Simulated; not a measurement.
**GeH₃ (doublet): wB97M-V, B2PLYP, RPA-PBE over vertical spin and charge gaps and displaced geometries, cc-pVDZ**

How well do these functionals follow the top wave-function level for GeH₃ (doublet) over vertical spin and charge gaps and displaced geometries?

The runs use an electronic-structure code, Gaussian basis; cc-pVDZ, all electrons in the functionals, frozen cores in the correlation of double hybrids and RPA.

To be run: wB97M-V, B2PLYP, RPA-PBE, at charge 0, doublet; charge 0, quartet; charge 1, singlet; charge 1, triplet; displaced geometry v1; displaced geometry v2.

23 further runs of the same task are left out: 2 for a known fault of the program, 10 that didn't finish, 11 set aside as unsound or not needed.

### 1 What is computed

The geometry is a PBE0/def2-TZVP stationary point (not a proven minimum). No spin-orbit coupling is included. The filled d shell of Ge may be among the frozen orbitals whatever the setting's name suggests; the logs give the count.

4 atoms, charge 0, spin multiplicity 2.

Atoms are counted from 1 here; the program's logs count them from 0.

Bond lengths: Ge1–H2 1.539 Å, Ge1–H3 1.539 Å, Ge1–H4 1.539 Å. Angles: H2–Ge1–H3 111.2°, H2–Ge1–H4 111.2°, H3–Ge1–H4 111.2°.

As a file:

```xyz
4
charge 0, multiplicity 2
Ge    0.0000    0.0000   -0.0187
H     1.4650    0.0169    0.4526
H    -0.7483    1.2611    0.4484
H    -0.7191   -1.2778    0.4488
```

No dispersion term is added; wB97M-V holds VV10 nonlocal correlation.

The geometry shown and the zero of energy belong to the point charge 0, doublet. The yardstick, UCCSDT(Q), and other wave-function levels (R restricted, U unrestricted, valence and pair active spaces) come from earlier runs.

### 2 wB97M-V, charge 0, doublet

Input file in.yaml:

```yaml
crystal:
  periodic: [false, false, false]
  atoms:
    - {symbol: Ge, position_ang: [0.000034, -0.000003, -0.018730]}
    - {symbol: H, position_ang: [1.465006, 0.016889, 0.452573]}
    - {symbol: H, position_ang: [-0.748285, 1.261093, 0.448403]}
    - {symbol: H, position_ang: [-0.719150, -1.277779, 0.448837]}
basis:
  gaussian: {orbitals: cc-pVDZ}
magnetization: {spin_polarized: true, initial_magnetization: 1}
hamiltonian: {xc: {name: wB97M-V}}
output: {orbitals: {seedname: orbitals}}
```

Command:

```sh
> dft run in.yaml --threads 1 --pin off --events-out ev --progress --plain --max-ram 2393MiB
```

The program printed:

```text
Functional definition: wB97M-V
  name "wB97M-V"
  cite "Mardirossian & Head-Gordon, J. Chem. Phys. 144, 214110 (2016) doi:10.1063/1.4952647"
  cite "Becke, J. Chem. Phys. 107, 8554 (1997) doi:10.1063/1.475007"
  cite "Vydrov & Van Voorhis, J. Chem. Phys. 133, 244103 (2010) doi:10.1063/1.3521275"
  # Of w^i u^j: cxij and so on, Table III.
  parameter omega = 0.3/bohr
  parameter cx = 0.15
  parameter cx01 = 1.007
  parameter cx10 = 0.259
  parameter css00 = 0.443
  parameter css04 = -1.437
  parameter css10 = -4.535
  parameter css20 = -3.390
  parameter css43 = 4.278
  parameter cos00 = 1.000
  parameter cos10 = 1.358
  parameter cos20 = 2.924
  parameter cos21 = -8.812
  parameter cos60 = -1.390
  parameter cos61 = 9.142
  parameter b = 6.0
  parameter c = 0.01
  gx(w, u) = 1 - cx + cx01*u + cx10*w
  gss(w, u) = css00 + css04*u^4 + css10*w + css20*w^2 + css43*w^4*u^3
  gos(w, u) = cos00 + cos10*w + (cos20 + cos21*u)*w^2 + (cos60 + cos61*u)*w^6
  exchange = spin_sum(e_x_unif_sr(omega)*gx(b97_w, b97_u_x)) + cx*exact_x_sr(omega) + exact_x_lr(omega)
  correlation = spin_sum(e_c_pw_mod_same_spin*gss(b97_w, b97_u_same))
      + integral(e_c_pw_mod_opposite_spin*gos(b97_w_opposite, b97_u_opposite)) + vv10(b, c)
455 factors; integrals over basis functions are off by at most 1.0e-3 eV
142 factors; integrals over basis functions are off by at most 5.0e-6 eV
mean field evaluation 1: about -56560.9001 eV, gradient 4.3e0 eV
mean field evaluation 2: about -56561.0424 eV, gradient 1.4e0 eV
mean field evaluation 4: about -56561.0686 eV, gradient 4.8e-1 eV
mean field evaluation 8: about -56561.0714 eV, gradient 1.1e-2 eV
mean field -56561.07142268 eV, -2078.5810363125 hartree, gradient 6.6e-5 eV, S^2 0.751123; 0 other end points of the search recorded, 0 dependent functions left out
reference -56561.07145461 eV, -2078.5810374856 hartree; 18, 17 occupied and 24, 25 virtual orbitals, 455 factors
Total energy: -56561.07145461 eV, -2078.5810374856 hartree
```

It took 10 s on 1 thread of Intel Xeon at 2.50GHz, shared host.

From the report: ⟨S²⟩ of the determinant 0.751 (pure doublet: 0.75).

### 3 wB97M-V, charge 0, quartet

Edit in.yaml of step 2 so:

```diff
@@ -9,3 +9,3 @@
   gaussian: {orbitals: cc-pVDZ}
-magnetization: {spin_polarized: true, initial_magnetization: 1}
+magnetization: {spin_polarized: true, initial_magnetization: 3}
 hamiltonian: {xc: {name: wB97M-V}}
```

The command is unchanged.

The program printed:

```text
Functional definition: wB97M-V
  name "wB97M-V"
  cite "Mardirossian & Head-Gordon, J. Chem. Phys. 144, 214110 (2016) doi:10.1063/1.4952647"
  cite "Becke, J. Chem. Phys. 107, 8554 (1997) doi:10.1063/1.475007"
  cite "Vydrov & Van Voorhis, J. Chem. Phys. 133, 244103 (2010) doi:10.1063/1.3521275"
  # Of w^i u^j: cxij and so on, Table III.
  parameter omega = 0.3/bohr
  parameter cx = 0.15
  parameter cx01 = 1.007
  parameter cx10 = 0.259
  parameter css00 = 0.443
  parameter css04 = -1.437
  parameter css10 = -4.535
  parameter css20 = -3.390
  parameter css43 = 4.278
  parameter cos00 = 1.000
  parameter cos10 = 1.358
  parameter cos20 = 2.924
  parameter cos21 = -8.812
  parameter cos60 = -1.390
  parameter cos61 = 9.142
  parameter b = 6.0
  parameter c = 0.01
  gx(w, u) = 1 - cx + cx01*u + cx10*w
  gss(w, u) = css00 + css04*u^4 + css10*w + css20*w^2 + css43*w^4*u^3
  gos(w, u) = cos00 + cos10*w + (cos20 + cos21*u)*w^2 + (cos60 + cos61*u)*w^6
  exchange = spin_sum(e_x_unif_sr(omega)*gx(b97_w, b97_u_x)) + cx*exact_x_sr(omega) + exact_x_lr(omega)
  correlation = spin_sum(e_c_pw_mod_same_spin*gss(b97_w, b97_u_same))
      + integral(e_c_pw_mod_opposite_spin*gos(b97_w_opposite, b97_u_opposite)) + vv10(b, c)
455 factors; integrals over basis functions are off by at most 1.0e-3 eV
142 factors; integrals over basis functions are off by at most 5.0e-6 eV
mean field evaluation 1: about -56551.8373 eV, gradient 7.0e0 eV
mean field evaluation 2: about -56552.3504 eV, gradient 2.6e0 eV
mean field evaluation 4: about -56552.4700 eV, gradient 5.9e-1 eV
mean field evaluation 8: about -56552.5737 eV, gradient 1.2e-1 eV
mean field evaluation 16: about -56552.5762 eV, gradient 5.7e-3 eV
mean field evaluation 32: about -56552.4980 eV, gradient 1.2e0 eV
mean field -56552.67191224 eV, -2078.2723599972 hartree, gradient 2.3e-5 eV, S^2 3.752689; 8 other end points of the search recorded, 0 dependent functions left out
reference -56552.67194343 eV, -2078.2723611431 hartree; 19, 16 occupied and 23, 26 virtual orbitals, 455 factors
Total energy: -56552.67194343 eV, -2078.2723611431 hartree
```

Wall time 25 s (1 thread of Intel Xeon at 2.50GHz, shared host).

From the report: ⟨S²⟩ of the determinant 3.753 (pure quartet: 3.75).

From charge 0, doublet: +810.4 kJ/mol.

### 4 wB97M-V, charge 1, singlet

Edit in.yaml of step 3 so:

```diff
@@ -9,4 +9,4 @@
   gaussian: {orbitals: cc-pVDZ}
-magnetization: {spin_polarized: true, initial_magnetization: 3}
+total_charge: 1
 hamiltonian: {xc: {name: wB97M-V}}
-output: {orbitals: {seedname: orbitals}}
+output: {forces: true, orbitals: {seedname: orbitals}}
```

The command is unchanged.

The program printed:

```text
Functional definition: wB97M-V
  name "wB97M-V"
  cite "Mardirossian & Head-Gordon, J. Chem. Phys. 144, 214110 (2016) doi:10.1063/1.4952647"
  cite "Becke, J. Chem. Phys. 107, 8554 (1997) doi:10.1063/1.475007"
  cite "Vydrov & Van Voorhis, J. Chem. Phys. 133, 244103 (2010) doi:10.1063/1.3521275"
  # Of w^i u^j: cxij and so on, Table III.
  parameter omega = 0.3/bohr
  parameter cx = 0.15
  parameter cx01 = 1.007
  parameter cx10 = 0.259
  parameter css00 = 0.443
  parameter css04 = -1.437
  parameter css10 = -4.535
  parameter css20 = -3.390
  parameter css43 = 4.278
  parameter cos00 = 1.000
  parameter cos10 = 1.358
  parameter cos20 = 2.924
  parameter cos21 = -8.812
  parameter cos60 = -1.390
  parameter cos61 = 9.142
  parameter b = 6.0
  parameter c = 0.01
  gx(w, u) = 1 - cx + cx01*u + cx10*w
  gss(w, u) = css00 + css04*u^4 + css10*w + css20*w^2 + css43*w^4*u^3
  gos(w, u) = cos00 + cos10*w + (cos20 + cos21*u)*w^2 + (cos60 + cos61*u)*w^6
  exchange = spin_sum(e_x_unif_sr(omega)*gx(b97_w, b97_u_x)) + cx*exact_x_sr(omega) + exact_x_lr(omega)
  correlation = spin_sum(e_c_pw_mod_same_spin*gss(b97_w, b97_u_same))
      + integral(e_c_pw_mod_opposite_spin*gos(b97_w_opposite, b97_u_opposite)) + vv10(b, c)
455 factors; integrals over basis functions are off by at most 1.0e-3 eV
142 factors; integrals over basis functions are off by at most 5.0e-6 eV
mean field evaluation 1: about -56552.1530 eV, gradient 8.3e0 eV
mean field evaluation 2: about -56552.4109 eV, gradient 2.0e0 eV
mean field evaluation 4: about -56552.4250 eV, gradient 4.0e-1 eV
mean field evaluation 8: about -56552.4350 eV, gradient 6.8e-3 eV
mean field -56552.43496155 eV, -2078.2636522198 hartree, gradient 2.3e-5 eV, S^2 0.000000; 0 other end points of the search recorded, 0 dependent functions left out
the calculation of the forces begins
reference -56552.43499477 eV, -2078.2636534406 hartree; 17, 17 occupied and 25, 25 virtual orbitals, 455 factors
Total energy: -56552.43499477 eV, -2078.2636534406 hartree
Atom 0 at     0.000034    -0.000003    -0.018730 Å, force    -0.005586     0.000474     3.148421 eV/Å
Atom 1 at     1.465006     0.016889     0.452573 Å, force     0.194686     0.002055    -1.049146 eV/Å
Atom 2 at    -0.748285     1.261093     0.448403 Å, force    -0.096467     0.165762    -1.049666 eV/Å
Atom 3 at    -0.719150    -1.277779     0.448837 Å, force    -0.092633    -0.168291    -1.049609 eV/Å
Dipole moment:     0.000242    -0.000020    -0.134328 e Å
```

Wall time 5.5 s (1 thread of Intel Xeon at 2.50GHz, shared host).

From charge 0, doublet: +833.3 kJ/mol.

### 5 wB97M-V, charge 1, triplet

Edit in.yaml of step 4 so:

```diff
@@ -10,3 +10,4 @@
 total_charge: 1
+magnetization: {spin_polarized: true, initial_magnetization: 2}
 hamiltonian: {xc: {name: wB97M-V}}
-output: {forces: true, orbitals: {seedname: orbitals}}
+output: {orbitals: {seedname: orbitals}}
```

Launched as before.

The program printed:

```text
Functional definition: wB97M-V
  name "wB97M-V"
  cite "Mardirossian & Head-Gordon, J. Chem. Phys. 144, 214110 (2016) doi:10.1063/1.4952647"
  cite "Becke, J. Chem. Phys. 107, 8554 (1997) doi:10.1063/1.475007"
  cite "Vydrov & Van Voorhis, J. Chem. Phys. 133, 244103 (2010) doi:10.1063/1.3521275"
  # Of w^i u^j: cxij and so on, Table III.
  parameter omega = 0.3/bohr
  parameter cx = 0.15
  parameter cx01 = 1.007
  parameter cx10 = 0.259
  parameter css00 = 0.443
  parameter css04 = -1.437
  parameter css10 = -4.535
  parameter css20 = -3.390
  parameter css43 = 4.278
  parameter cos00 = 1.000
  parameter cos10 = 1.358
  parameter cos20 = 2.924
  parameter cos21 = -8.812
  parameter cos60 = -1.390
  parameter cos61 = 9.142
  parameter b = 6.0
  parameter c = 0.01
  gx(w, u) = 1 - cx + cx01*u + cx10*w
  gss(w, u) = css00 + css04*u^4 + css10*w + css20*w^2 + css43*w^4*u^3
  gos(w, u) = cos00 + cos10*w + (cos20 + cos21*u)*w^2 + (cos60 + cos61*u)*w^6
  exchange = spin_sum(e_x_unif_sr(omega)*gx(b97_w, b97_u_x)) + cx*exact_x_sr(omega) + exact_x_lr(omega)
  correlation = spin_sum(e_c_pw_mod_same_spin*gss(b97_w, b97_u_same))
      + integral(e_c_pw_mod_opposite_spin*gos(b97_w_opposite, b97_u_opposite)) + vv10(b, c)
455 factors; integrals over basis functions are off by at most 1.0e-3 eV
142 factors; integrals over basis functions are off by at most 5.0e-6 eV
mean field evaluation 1: about -56548.3414 eV, gradient 6.0e0 eV
mean field evaluation 2: about -56548.6858 eV, gradient 1.5e0 eV
mean field evaluation 4: about -56548.7103 eV, gradient 5.0e-1 eV
mean field evaluation 8: about -56548.7297 eV, gradient 5.6e-2 eV
mean field evaluation 16: about -56548.7297 eV, gradient 4.0e-4 eV
mean field evaluation 32: about -56548.7385 eV, gradient 3.8e-6 eV
mean field -56548.73854479 eV, -2078.1278114095 hartree, gradient 3.8e-6 eV, S^2 2.004727; 4 other end points of the search recorded, 0 dependent functions left out
reference -56548.73857635 eV, -2078.1278125690 hartree; 18, 16 occupied and 24, 26 virtual orbitals, 455 factors
Total energy: -56548.73857635 eV, -2078.1278125690 hartree
```

Wall time 28 s (1 thread of Intel Xeon at 2.50GHz, shared host).

From the report: ⟨S²⟩ of the determinant 2.005 (pure triplet: 2.00).

From charge 0, doublet: +1189.9 kJ/mol.

### 6 wB97M-V, displaced geometry v1

Input file in.yaml:

```yaml
crystal:
  periodic: [false, false, false]
  atoms:
    - {symbol: Ge, position_ang: [0.000158, -0.000101, -0.017546]}
    - {symbol: H, position_ang: [1.464297, 0.000648, 0.442604]}
    - {symbol: H, position_ang: [-0.701030, 1.304162, 0.395821]}
    - {symbol: H, position_ang: [-0.774672, -1.297524, 0.426057]}
basis:
  gaussian: {orbitals: cc-pVDZ}
magnetization: {spin_polarized: true, initial_magnetization: 1}
hamiltonian: {xc: {name: wB97M-V}}
output: {orbitals: {seedname: orbitals}}
```

Launched as before.

The program printed:

```text
Functional definition: wB97M-V
  name "wB97M-V"
  cite "Mardirossian & Head-Gordon, J. Chem. Phys. 144, 214110 (2016) doi:10.1063/1.4952647"
  cite "Becke, J. Chem. Phys. 107, 8554 (1997) doi:10.1063/1.475007"
  cite "Vydrov & Van Voorhis, J. Chem. Phys. 133, 244103 (2010) doi:10.1063/1.3521275"
  # Of w^i u^j: cxij and so on, Table III.
  parameter omega = 0.3/bohr
  parameter cx = 0.15
  parameter cx01 = 1.007
  parameter cx10 = 0.259
  parameter css00 = 0.443
  parameter css04 = -1.437
  parameter css10 = -4.535
  parameter css20 = -3.390
  parameter css43 = 4.278
  parameter cos00 = 1.000
  parameter cos10 = 1.358
  parameter cos20 = 2.924
  parameter cos21 = -8.812
  parameter cos60 = -1.390
  parameter cos61 = 9.142
  parameter b = 6.0
  parameter c = 0.01
  gx(w, u) = 1 - cx + cx01*u + cx10*w
  gss(w, u) = css00 + css04*u^4 + css10*w + css20*w^2 + css43*w^4*u^3
  gos(w, u) = cos00 + cos10*w + (cos20 + cos21*u)*w^2 + (cos60 + cos61*u)*w^6
  exchange = spin_sum(e_x_unif_sr(omega)*gx(b97_w, b97_u_x)) + cx*exact_x_sr(omega) + exact_x_lr(omega)
  correlation = spin_sum(e_c_pw_mod_same_spin*gss(b97_w, b97_u_same))
      + integral(e_c_pw_mod_opposite_spin*gos(b97_w_opposite, b97_u_opposite)) + vv10(b, c)
455 factors; integrals over basis functions are off by at most 1.0e-3 eV
142 factors; integrals over basis functions are off by at most 5.0e-6 eV
mean field evaluation 1: about -56560.8851 eV, gradient 4.2e0 eV
mean field evaluation 2: about -56561.0239 eV, gradient 1.3e0 eV
mean field evaluation 4: about -56561.0500 eV, gradient 4.8e-1 eV
mean field evaluation 8: about -56561.0529 eV, gradient 1.1e-2 eV
mean field -56561.05291420 eV, -2078.5803561382 hartree, gradient 4.0e-5 eV, S^2 0.751175; 0 other end points of the search recorded, 0 dependent functions left out
reference -56561.05294609 eV, -2078.5803573103 hartree; 18, 17 occupied and 24, 25 virtual orbitals, 455 factors
Total energy: -56561.05294609 eV, -2078.5803573103 hartree
```

Run time: 11 s. Hardware: 1 thread of Intel Xeon at 2.50GHz, shared host.

From the report: ⟨S²⟩ of the determinant 0.751 (pure doublet: 0.75).

From charge 0, doublet: +1.8 kJ/mol.

### 7 wB97M-V, displaced geometry v2

Input file in.yaml:

```yaml
crystal:
  periodic: [false, false, false]
  atoms:
    - {symbol: Ge, position_ang: [0.003474, 0.001263, -0.019218]}
    - {symbol: H, position_ang: [1.303572, 0.026528, 0.463679]}
    - {symbol: H, position_ang: [-0.833098, 1.238309, 0.451329]}
    - {symbol: H, position_ang: [-0.720855, -1.355833, 0.469977]}
basis:
  gaussian: {orbitals: cc-pVDZ}
magnetization: {spin_polarized: true, initial_magnetization: 1}
hamiltonian: {xc: {name: wB97M-V}}
output: {forces: true, orbitals: {seedname: orbitals}}
```

The command is unchanged.

The program printed:

```text
Functional definition: wB97M-V
  name "wB97M-V"
  cite "Mardirossian & Head-Gordon, J. Chem. Phys. 144, 214110 (2016) doi:10.1063/1.4952647"
  cite "Becke, J. Chem. Phys. 107, 8554 (1997) doi:10.1063/1.475007"
  cite "Vydrov & Van Voorhis, J. Chem. Phys. 133, 244103 (2010) doi:10.1063/1.3521275"
  # Of w^i u^j: cxij and so on, Table III.
  parameter omega = 0.3/bohr
  parameter cx = 0.15
  parameter cx01 = 1.007
  parameter cx10 = 0.259
  parameter css00 = 0.443
  parameter css04 = -1.437
  parameter css10 = -4.535
  parameter css20 = -3.390
  parameter css43 = 4.278
  parameter cos00 = 1.000
  parameter cos10 = 1.358
  parameter cos20 = 2.924
  parameter cos21 = -8.812
  parameter cos60 = -1.390
  parameter cos61 = 9.142
  parameter b = 6.0
  parameter c = 0.01
  gx(w, u) = 1 - cx + cx01*u + cx10*w
  gss(w, u) = css00 + css04*u^4 + css10*w + css20*w^2 + css43*w^4*u^3
  gos(w, u) = cos00 + cos10*w + (cos20 + cos21*u)*w^2 + (cos60 + cos61*u)*w^6
  exchange = spin_sum(e_x_unif_sr(omega)*gx(b97_w, b97_u_x)) + cx*exact_x_sr(omega) + exact_x_lr(omega)
  correlation = spin_sum(e_c_pw_mod_same_spin*gss(b97_w, b97_u_same))
      + integral(e_c_pw_mod_opposite_spin*gos(b97_w_opposite, b97_u_opposite)) + vv10(b, c)
455 factors; integrals over basis functions are off by at most 1.1e-3 eV
142 factors; integrals over basis functions are off by at most 5.2e-6 eV
mean field evaluation 1: about -56560.6031 eV, gradient 4.4e0 eV
mean field evaluation 2: about -56560.7495 eV, gradient 1.4e0 eV
mean field evaluation 4: about -56560.7749 eV, gradient 4.8e-1 eV
mean field evaluation 8: about -56560.7776 eV, gradient 1.2e-2 eV
mean field evaluation 16: about -56560.7776 eV, gradient 5.4e-5 eV
mean field -56560.77760183 eV, -2078.5702385951 hartree, gradient 5.4e-5 eV, S^2 0.751119; 0 other end points of the search recorded, 0 dependent functions left out
the calculation of the forces begins
reference -56560.77763370 eV, -2078.5702397663 hartree; 18, 17 occupied and 24, 25 virtual orbitals, 455 factors
Total energy: -56560.77763370 eV, -2078.5702397663 hartree
Atom 0 at     0.003474     0.001263    -0.019218 Å, force    -4.056854    -0.715244    -0.682049 eV/Å
Atom 1 at     1.303572     0.026528     0.463679 Å, force     3.370728     0.140293     1.203392 eV/Å
Atom 2 at    -0.833098     1.238309     0.451329 Å, force     0.250207    -0.331024    -0.147535 eV/Å
Atom 3 at    -0.720855    -1.355833     0.469977 Å, force     0.435919     0.905975    -0.373808 eV/Å
Dipole moment:     0.065430     0.025557    -0.016638 e Å
```

Run time: 9 s. Hardware: 1 thread of Intel Xeon at 2.50GHz, shared host.

From the report: ⟨S²⟩ of the determinant 0.751 (pure doublet: 0.75).

From charge 0, doublet: +28.3 kJ/mol.

### 8 B2PLYP, charge 0, doublet

Input file in.yaml:

```yaml
crystal:
  periodic: [false, false, false]
  atoms:
    - {symbol: Ge, position_ang: [0.000034, -0.000003, -0.018730]}
    - {symbol: H, position_ang: [1.465006, 0.016889, 0.452573]}
    - {symbol: H, position_ang: [-0.748285, 1.261093, 0.448403]}
    - {symbol: H, position_ang: [-0.719150, -1.277779, 0.448837]}
basis:
  gaussian: {orbitals: cc-pVDZ}
magnetization: {spin_polarized: true, initial_magnetization: 1}
hamiltonian: {xc: {name: B2PLYP}}
correlation: {electrons: outside_noble_gas}
```

The command is unchanged.

The program printed:

```text
Functional definition: B2PLYP
  name "B2PLYP"
  cite "Grimme, J. Chem. Phys. 124, 034108 (2006) doi:10.1063/1.2148954"
  cite "Becke, Phys. Rev. A 38, 3098 (1988) doi:10.1103/PhysRevA.38.3098"
  cite "Lee, Yang & Parr, Phys. Rev. B 37, 785 (1988) doi:10.1103/PhysRevB.37.785"
  parameter a = 0.53
  parameter c = 0.27
  exchange = (1 - a)*b88_x + a*exact_x
  correlation = (1 - c)*lyp_c + c*(mp2_os + mp2_ss)
455 factors; integrals over basis functions are off by at most 1.0e-3 eV
mean field evaluation 1: about -56552.0536 eV, gradient 4.0e0 eV
mean field evaluation 2: about -56552.0541 eV, gradient 4.0e0 eV
mean field evaluation 4: about -56552.2124 eV, gradient 3.9e-1 eV
mean field evaluation 8: about -56552.2140 eV, gradient 1.4e-2 eV
mean field -56552.21401772 eV, -2078.2555326837 hartree, gradient 9.7e-6 eV, S^2 0.751859; 0 other end points of the search recorded, 0 dependent functions left out
14 core orbitals not correlated: weight in the atoms' cores, before any rotation towards them, 0.999 or more for the frozen orbitals, at most 0.001 for the correlated occupied ones
reference -56552.21414325 eV, -2078.2555372970 hartree; 4, 3 occupied and 24, 25 virtual orbitals, 455 factors
second order -3.08892395 eV of doubles, -0.00000000 eV of singles
Total energy: -56553.04815272 eV, -2078.2861865796 hartree
```

It took 3.5 s on 1 thread of Intel Xeon at 2.50GHz, shared host.

From the report: ⟨S²⟩ of the determinant 0.752 (pure doublet: 0.75).

### 9 B2PLYP, charge 0, quartet

Edit in.yaml of step 8 so:

```diff
@@ -9,3 +9,3 @@
   gaussian: {orbitals: cc-pVDZ}
-magnetization: {spin_polarized: true, initial_magnetization: 1}
+magnetization: {spin_polarized: true, initial_magnetization: 3}
 hamiltonian: {xc: {name: B2PLYP}}
```

Launched as before.

The program printed:

```text
Functional definition: B2PLYP
  name "B2PLYP"
  cite "Grimme, J. Chem. Phys. 124, 034108 (2006) doi:10.1063/1.2148954"
  cite "Becke, Phys. Rev. A 38, 3098 (1988) doi:10.1103/PhysRevA.38.3098"
  cite "Lee, Yang & Parr, Phys. Rev. B 37, 785 (1988) doi:10.1103/PhysRevB.37.785"
  parameter a = 0.53
  parameter c = 0.27
  exchange = (1 - a)*b88_x + a*exact_x
  correlation = (1 - c)*lyp_c + c*(mp2_os + mp2_ss)
455 factors; integrals over basis functions are off by at most 1.0e-3 eV
mean field evaluation 1: about -56543.1406 eV, gradient 6.8e0 eV
mean field evaluation 2: about -56543.1426 eV, gradient 6.8e0 eV
mean field evaluation 4: about -56543.7653 eV, gradient 9.0e-1 eV
mean field evaluation 8: about -56543.8662 eV, gradient 7.1e-2 eV
mean field evaluation 16: about -56543.8662 eV, gradient 1.5e-3 eV
mean field evaluation 32: about -56543.8642 eV, gradient 4.3e-3 eV
mean field -56543.94722911 eV, -2077.9517338058 hartree, gradient 5.1e-6 eV, S^2 3.755979; 8 other end points of the search recorded, 0 dependent functions left out
14 core orbitals not correlated: weight in the atoms' cores, before any rotation towards them, 0.998 or more for the frozen orbitals, at most 0.001 for the correlated occupied ones
reference -56543.94735193 eV, -2077.9517383193 hartree; 5, 2 occupied and 23, 26 virtual orbitals, 455 factors
second order -2.88502249 eV of doubles, -0.00000000 eV of singles
Total energy: -56544.72630800 eV, -2077.9803644269 hartree
```

Run time: 8.5 s. Hardware: 1 thread of Intel Xeon at 2.50GHz, shared host.

From the report: ⟨S²⟩ of the determinant 3.756 (pure quartet: 3.75).

From charge 0, doublet: +802.9 kJ/mol.

(Continued in part 2 of 2.)
